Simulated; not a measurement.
# KSrRe4: one candidate of a structure search, part 3 of 4

Aim: relax a trial structure of KSrRe4 and see where it ends.

DFT PBE, scalar-relativistic, plane waves, PAW. The steps go on from the part before.

**4. Spin check on a coarse mesh**

Contents of input.yaml:

```yaml
crystal:
  lattice:
    - [4.1929041793, 0.0, 0.0]
    - [0.0, 4.1929041793, 0.0]
    - [0.0, 0.0, 7.8919044131]
  atoms:
    - { symbol: K, position: [0.5, 0.5, 0.5] }
    - { symbol: Sr, position: [0.0, 0.0, 0.0] }
    - { symbol: Re, position: [0.0, 0.0, 0.6377921613], spin: 1.0 }
    - { symbol: Re, position: [0.5, 0.5, 0.1407929248], spin: 1.0 }
    - { symbol: Re, position: [0.5, 0.5, 0.8592070752], spin: 1.0 }
    - { symbol: Re, position: [0.0, 0.0, 0.3622078387], spin: 1.0 }
basis:
  ecutwfc: 420
kpoints:
  mp_grid: { grid: [4, 4, 2] }
hamiltonian:
  xc: pbe
scf:
  occupations: { method: gaussian, width: 0.1 }
  lower_state_search: "off"
output:
  forces: true
  stress: true
  eigenvalues: true
  populations: true
magnetization:
  spin_polarized: true
```

Run with:

```bash
dft run input.yaml --threads 1 --pin off --max-ram 2560MiB --backend cpu --events-out ev --progress --plain --runs-dir out
```

Output, shortened:

```text
[...]
SCF converged after 17 iterations
Magnetization: -0.0000 μB (39.5000 up, 39.5000 down)
Absolute magnetization: 0.0000 μB (∫|ρ↑−ρ↓|, with the PAW one-centre terms)
Spin contamination: 0.0000 ħ² per cell (⟨S²⟩ above its minimum at these occupations)
[...]
        0.000000      -0.102103       0.000000
        0.000000       0.000000       0.598414
  P = ⅓ Tr σ = 0.1314 GPa (1.314 kbar)
--- Band table (eV; the first three rows and the last of 24) ---
[...]
--- Löwdin populations: 6 sites ---
  site symbol       q [e]    m [muB]
     0      K      8.5656    -0.0000
     1     Sr      8.6675     0.0000
     2     Re     15.1229    -0.0000
     3     Re     15.2312     0.0000
     4     Re     15.2312     0.0000
     5     Re     15.1229    -0.0000
  spilling = 0.013401 (of n_electrons = 79.000000)
```

Run time: 18 s. Hardware: 1 thread of Intel Xeon Platinum 8259CL at 2.50GHz (Skylake/Cascade Lake), shared host; peak memory 0.52 GiB.

By site:

```tsv
atom	Löwdin electrons
K1	8.57
Sr2	8.67
Re3	15.12
Re4	15.23
Re5	15.23
Re6	15.12
```

The Löwdin counts miss 1.06 of the 79 electrons, which the atomic orbitals do not span, so they are no charges.

The same cell is solved with trial moments on Re. The largest site moment that stays is 0.00 μB and the cell's total 0.00 μB. The workflow keeps spin only above 0.25 μB on a site, so the next run goes without spin.

(Continued in part 4 of 4.)
